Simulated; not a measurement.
# Zr2N: how settings move the results

The task, for Zr2N: test the SCF method.

Program: an electronic-structure code. Level of theory: DFT r2SCAN, scalar-relativistic, plane waves, PAW. These are calculated values, not measurements.

2 further runs of the same task are left out: 1 that didn't finish, 1 set aside as unsound or not needed. Runs told in other sessions of the task aren't counted.

### Step 1. The structure to begin with

It takes space group P4_2/mnm (No. 136, tetragonal). Conventional cell: a = 5.413 Å, b = 5.413 Å, c = 3.308 Å, α = 90.00°, β = 90.00°, γ = 90.00°. Zr (site symmetry m2m) is surrounded by 3 N at 2.27 Å. Around N (site symmetry mmm) lie 6 Zr at 2.27 Å.

As a file:

```cif
data_structure
_symmetry_space_group_name_H-M 'P4_2/mnm'
_symmetry_Int_Tables_number 136
_cell_length_a 5.4130
_cell_length_b 5.4130
_cell_length_c 3.3078
_cell_angle_alpha 90.000
_cell_angle_beta 90.000
_cell_angle_gamma 90.000
_cell_volume 96.92
loop_
_atom_site_label
_atom_site_type_symbol
_atom_site_symmetry_multiplicity
_atom_site_Wyckoff_symbol
_atom_site_fract_x
_atom_site_fract_y
_atom_site_fract_z
_atom_site_occupancy
Zr1 Zr 4 f 0.29613 0.29613 0.00000 1
N1 N 2 a 0.00000 0.00000 0.00000 1
```

Source of the structure: the Materials Project (structure only). It is taken as it stands there.

### Step 2. The base run, which the others are set against

Input file input.yaml:

```yaml
crystal:
  lattice:
    - [5.41300273, 0.0, 0.0]
    - [0.0, 5.41300273, 0.0]
    - [0.0, 0.0, 3.30778919]
  atoms:
    - { symbol: Zr, position: [0.29612546, 0.29612546, 0.0] }
    - { symbol: Zr, position: [0.70387454, 0.70387454, 0.0] }
    - { symbol: Zr, position: [0.79612546, 0.20387454, 0.5] }
    - { symbol: Zr, position: [0.20387454, 0.79612546, 0.5] }
    - { symbol: "N", position: [0.0, 0.0, 0.0] }
    - { symbol: "N", position: [0.5, 0.5, 0.5] }
basis:
  ecutwfc: 500
kpoints:
  mp_grid: { grid: [8, 8, 10] }
hamiltonian:
  xc: r2scan
scf:
  occupations: { method: gaussian, width: 0.1 }
output:
  forces: true
  stress: true
  eigenvalues: true
  populations: true
```

Its results, from an earlier run: -2926.3423 eV/atom at zero smearing, pressure -0.20 GPa, largest force 0.040 eV/Å, no gap on the mesh, in 8 SCF cycles and 21 s.

### Step 3. SCF method set to broyden

input.yaml, as its differences from that of step 2:

```diff
@@ -20,2 +20,6 @@
   occupations: { method: gaussian, width: 0.1 }
+  mixing: { algorithm: broyden }
+  max_iter: 120
+  lower_state_search: "off"
+  initial_density: { chi_scale: 0, normalization: atom }
 output:
@@ -24,2 +28 @@
   eigenvalues: true
-  populations: true
```

Started as:

```
$ dft run input.yaml --threads 1 --pin off --max-ram 2560MiB --backend cpu --events-out ev --progress --plain --runs-dir out
```

What it wrote (excerpt; [...] marks lines left out):

```text
Warning: RAYON_NUM_THREADS=1 ignored (pool sized by the plan → 1); use --threads N
[...]
Pseudopotentials: kind: paw
Pseudopotential: Zr, paw, valence charge 12, recommended cutoff 500 eV (meta_gga), Zr.paw
Pseudopotential: N, paw, valence charge 5, recommended cutoff 500 eV (meta_gga), N.paw
Functional definition: r2SCAN
[...]
Crystal: 6 atoms, lattice volume = 96.920 Å³
Basis set: ecut = 500 eV, 2457 PW (Γ), exchange–correlation on 160×160×100 points (64 copies of the dense FFT grid, shifted against one another)
Bands: 35, of which v1, the nominal top of the filled ones, is band 29 counted from 1 (28 counted from 0)
Symmetry: 16 space group operations
Space group: P42/mnm (ITA 136), of the structure as read, at distance tolerance 4.6e-5 Å
k-points: 90 of 640
[...]
SCF iter   1: F=-17547.244174 eV  HF=-17561.986913 eV  |F-HF|=1.47e1  |Δ(HF+E_count)|=         —  Δρ=1.10e-1  dr2=1.78e1  dr2_τ=1.53e0  ethr=3.10e-3  ⟨swp⟩=5.0  Hψ=13058  notcnv=0
[...]
SCF iter  10: F=-17558.058989 eV  HF=-17558.058989 eV  |F-HF|=2.16e-8  |Δ(HF+E_count)|=   1.47e-7  Δρ=7.90e-6  dr2=4.76e-8  dr2_τ=2.77e-9  ethr=1.72e-10  ⟨swp⟩=12.1  Hψ=14063  notcnv=0
[...]
SCF converged after 10 iterations
Stability not checked: this state was not tested for a lower state beside it, because the mixer in use, unlike msr1, does not test its closes by its own steps (another_mixer; see scf.mixing.algorithm and scf.lower_state_search)
Free energy (F): -17558.058989 eV
[...]
E sigma→0 (E₀):  -17558.053533 eV
Entropy (-TS):   -0.010911 eV (-1.819 meV/atom)
Fermi energy:    15.001809 eV
[...]
--- Forces (eV/Å), atoms counted from 1 ---
  atom   1  Zr     0.02826983     0.02826983     0.00000000
  atom   2  Zr    -0.02826983    -0.02826983     0.00000000
  atom   3  Zr     0.02826983    -0.02826983     0.00000000
  atom   4  Zr    -0.02826983     0.02826983     0.00000000
  atom   5  N      0.00000000    -0.00000000     0.00000000
  atom   6  N      0.00000000    -0.00000000     0.00000000
[...]
--- Stress (GPa, compression-positive) ---
        0.032786       0.000000       0.000000
        0.000000       0.032786       0.000000
        0.000000       0.000000      -0.680468
  P = ⅓ Tr σ = -0.2050 GPa (-2.050 kbar)
--- Band table (eV; the first three rows and the last of 90) ---
[...]
```

Run time: 24 s. Hardware: 1 thread of Intel Xeon 6975P-C (Granite Rapids), shared host; peak memory 0.72 GiB.

Result: -2926.3423 eV/atom at zero smearing, pressure -0.20 GPa, largest force 0.040 eV/Å and no gap on the mesh.

### Step 4. SCF method: msr1

input.yaml, as its differences from that of step 3:

```diff
@@ -20,3 +20,3 @@
   occupations: { method: gaussian, width: 0.1 }
-  mixing: { algorithm: broyden }
+  mixing: { algorithm: msr1 }
   max_iter: 120
```

Started as:

```
$ dft run input.yaml --threads 1 --pin off --max-ram 2560MiB --backend cpu --events-out ev --progress --plain --runs-dir out
```

What it wrote (excerpt; [...] marks lines left out):

```text
Warning: RAYON_NUM_THREADS=1 ignored (pool sized by the plan → 1); use --threads N
[...]
[... 4 set-up lines as earlier in the session ...]
[...]
Crystal: 6 atoms, lattice volume = 96.920 Å³
Basis set: ecut = 500 eV, 2457 PW (Γ), exchange–correlation on 160×160×100 points (64 copies of the dense FFT grid, shifted against one another)
Bands: 35, of which v1, the nominal top of the filled ones, is band 29 counted from 1 (28 counted from 0)
[... 2 set-up lines as earlier in the session ...]
k-points: 90 of 640
[...]
SCF iter   1: F=-17547.244174 eV  HF=-17561.986913 eV  |F-HF|=1.47e1  |Δ(HF+E_count)|=         —  Δρ=1.10e-1  dr2=1.78e1  dr2_τ=1.53e0  ethr=3.10e-3  ⟨swp⟩=5.0  Hψ=13058  notcnv=0
[...]
SCF iter   8: F=-17558.058989 eV  HF=-17558.058989 eV  |F-HF|=5.47e-8  |Δ(HF+E_count)|=   1.81e-7  Δρ=6.67e-6  dr2=8.02e-8  dr2_τ=2.81e-9  ethr=1.72e-10  ⟨swp⟩=11.9  Hψ=15473  notcnv=0
[...]
SCF converged after 8 iterations
Free energy (F): -17558.058989 eV
[...]
E sigma→0 (E₀):  -17558.053533 eV
Entropy (-TS):   -0.010912 eV (-1.819 meV/atom)
Fermi energy:    15.001814 eV
[...]
--- Forces (eV/Å), atoms counted from 1 ---
  atom   1  Zr     0.02828358     0.02828358     0.00000000
  atom   2  Zr    -0.02828358    -0.02828358     0.00000000
  atom   3  Zr     0.02828358    -0.02828358     0.00000000
  atom   4  Zr    -0.02828358     0.02828358     0.00000000
  atom   5  N      0.00000000     0.00000000     0.00000000
  atom   6  N      0.00000000     0.00000000     0.00000000
[...]
--- Stress (GPa, compression-positive) ---
        0.032881       0.000000       0.000000
        0.000000       0.032881       0.000000
        0.000000       0.000000      -0.680572
  P = ⅓ Tr σ = -0.2049 GPa (-2.049 kbar)
--- Band table (eV; the first three rows and the last of 90) ---
[...]
```

Run time: 21 s. Hardware: 1 thread of Intel Xeon 6975P-C (Granite Rapids), shared host; peak memory 0.72 GiB.

Result: -2926.3423 eV/atom at zero smearing, pressure -0.20 GPa, largest force 0.040 eV/Å and no gap on the mesh.

### Step 5. SCF method: direct-min

input.yaml, as its differences from that of step 4:

```diff
@@ -20,6 +20,3 @@
   occupations: { method: gaussian, width: 0.1 }
-  mixing: { algorithm: msr1 }
-  max_iter: 120
-  lower_state_search: "off"
-  initial_density: { chi_scale: 0, normalization: atom }
+  algorithm: direct_min
 output:
```

Started as:

```
$ dft run input.yaml --threads 1 --pin off --max-ram 2560MiB --backend cpu --events-out ev --progress --plain --runs-dir out
```

What it wrote (excerpt; [...] marks lines left out):

```text
Warning: RAYON_NUM_THREADS=1 ignored (pool sized by the plan → 1); use --threads N
[...]
[... 4 set-up lines as earlier in the session ...]
[...]
Crystal: 6 atoms, lattice volume = 96.920 Å³
Basis set: ecut = 500 eV, 2457 PW (Γ), exchange–correlation on 160×160×100 points (64 copies of the dense FFT grid, shifted against one another)
Bands: 35, of which v1, the nominal top of the filled ones, is band 29 counted from 1 (28 counted from 0)
[... 2 set-up lines as earlier in the session ...]
k-points: 90 of 640
[...]
SCF converged after 7 iterations
Stability not checked: this state was not tested for a lower state beside it, because a direct minimisation reached the state, and no test of it is asked (direct_minimisation; see scf.lower_state_search)
Free energy (F): -17558.058989 eV
[...]
E sigma→0 (E₀):  -17558.053533 eV
Entropy (-TS):   -0.010911 eV (-1.819 meV/atom)
Fermi energy:    15.001800 eV
[...]
--- Forces (eV/Å), atoms counted from 1 ---
  atom   1  Zr     0.02827193     0.02827193     0.00000000
  atom   2  Zr    -0.02827193    -0.02827193     0.00000000
  atom   3  Zr     0.02827193    -0.02827193     0.00000000
  atom   4  Zr    -0.02827193     0.02827193     0.00000000
  atom   5  N      0.00000000     0.00000000     0.00000000
  atom   6  N      0.00000000    -0.00000000     0.00000000
[...]
--- Stress (GPa, compression-positive) ---
        0.033029       0.000000       0.000000
        0.000000       0.033029       0.000000
        0.000000       0.000000      -0.680398
  P = ⅓ Tr σ = -0.2048 GPa (-2.048 kbar)
--- Band table (eV; the first three rows and the last of 90) ---
[...]
```

Wall time 74 s (1 thread of Intel Xeon 6975P-C (Granite Rapids), shared host); peak memory 1.2 GiB.

Result: -2926.3423 eV/atom at zero smearing, pressure -0.20 GPa, largest force 0.040 eV/Å and no gap on the mesh.

### Step 6. SCF method set to davidson

input.yaml, as its differences from that of step 5:

```diff
@@ -20,3 +20,3 @@
   occupations: { method: gaussian, width: 0.1 }
-  algorithm: direct_min
+  eigensolver: { kind: davidson }
 output:
```

Started as:

```
$ dft run input.yaml --threads 1 --pin off --max-ram 2560MiB --backend cpu --events-out ev --progress --plain --runs-dir out
```

What it wrote (excerpt; [...] marks lines left out):

```text
Warning: RAYON_NUM_THREADS=1 ignored (pool sized by the plan → 1); use --threads N
[...]
[... 4 set-up lines as earlier in the session ...]
[...]
Crystal: 6 atoms, lattice volume = 96.920 Å³
Basis set: ecut = 500 eV, 2457 PW (Γ), exchange–correlation on 160×160×100 points (64 copies of the dense FFT grid, shifted against one another)
Bands: 35, of which v1, the nominal top of the filled ones, is band 29 counted from 1 (28 counted from 0)
[... 2 set-up lines as earlier in the session ...]
k-points: 90 of 640
[...]
SCF iter   1: F=—  HF=-17557.887908 eV  |F-HF|=—  |Δ(HF+E_count)|=         —  Δρ=1.56e-2  dr2=3.05e-1  dr2_τ=2.74e-1  ethr=1.77e-3  ⟨swp⟩=5.4  Hψ=13418  notcnv=0
[...]
SCF iter   9: F=-17558.058989 eV  HF=-17558.058989 eV  |F-HF|=1.46e-10  |Δ(HF+E_count)|=   1.93e-8  Δρ=9.54e-7  dr2=5.55e-10  dr2_τ=1.38e-10  ethr=2.34e-10  ⟨swp⟩=3.5  Hψ=7020  notcnv=0
[...]
SCF converged after 9 iterations
Free energy (F): -17558.058989 eV
[...]
E sigma→0 (E₀):  -17558.053533 eV
Entropy (-TS):   -0.010911 eV (-1.819 meV/atom)
Fermi energy:    15.001814 eV
[...]
--- Forces (eV/Å), atoms counted from 1 ---
  atom   1  Zr     0.02826164     0.02826164     0.00000000
  atom   2  Zr    -0.02826164    -0.02826164     0.00000000
  atom   3  Zr     0.02826164    -0.02826164     0.00000000
  atom   4  Zr    -0.02826164     0.02826164     0.00000000
  atom   5  N      0.00000000     0.00000000     0.00000000
  atom   6  N      0.00000000     0.00000000     0.00000000
[...]
--- Stress (GPa, compression-positive) ---
        0.033082       0.000000       0.000000
        0.000000       0.033082       0.000000
        0.000000       0.000000      -0.680318
  P = ⅓ Tr σ = -0.2047 GPa (-2.047 kbar)
--- Band table (eV; the first three rows and the last of 90) ---
[...]
```

It took 27 s on 1 thread of Intel Xeon 6975P-C (Granite Rapids), shared host; peak memory 0.71 GiB.

Read-out: -2926.3423 eV/atom at zero smearing, pressure -0.20 GPa, largest force 0.040 eV/Å and no gap on the mesh.

### Step 7. Summary: the SCF method

Broyden and MSR1 are mixers and start from plain atomic densities here; direct minimisation and the Davidson eigensolver start from the program's default start, so the two pairs are not like for like.

```csv
SCF method,converged,SCF cycles,energy above the lowest (meV/atom),CPU time
broyden,yes,10,0.00,24 s
msr1,yes,8,0.00,22 s
direct-min,yes,7,0.00,75 s
davidson,yes,9,0.00,27 s
```

The times were taken beside other jobs on the same host; read them as orders of magnitude.

Residual dr2 (eV) at cycles 1, 3, 5 and 9:

```csv
SCF method,1,3,5,9
broyden,1.8e+01,3.5e-01,2.6e-03,2.6e-07
msr1,1.8e+01,2.5e-01,1.2e-03,done
direct-min,3.0e-01,3.1e-03,1.7e-06,done
davidson,3.0e-01,6.4e-03,3.0e-04,5.6e-10
```

### Step 8. Results

```
                 quantity              value
fewest cycles, SCF method  7 with direct-min
```

**Reading.** Cycles by SCF method: 7 for direct-min, up to 10 for broyden. Cycles differ in cost: the least time, 22 s, goes to msr1, and the two pairs had different starts. All converged runs end on the same energy: here the setting changes the path, not the answer.
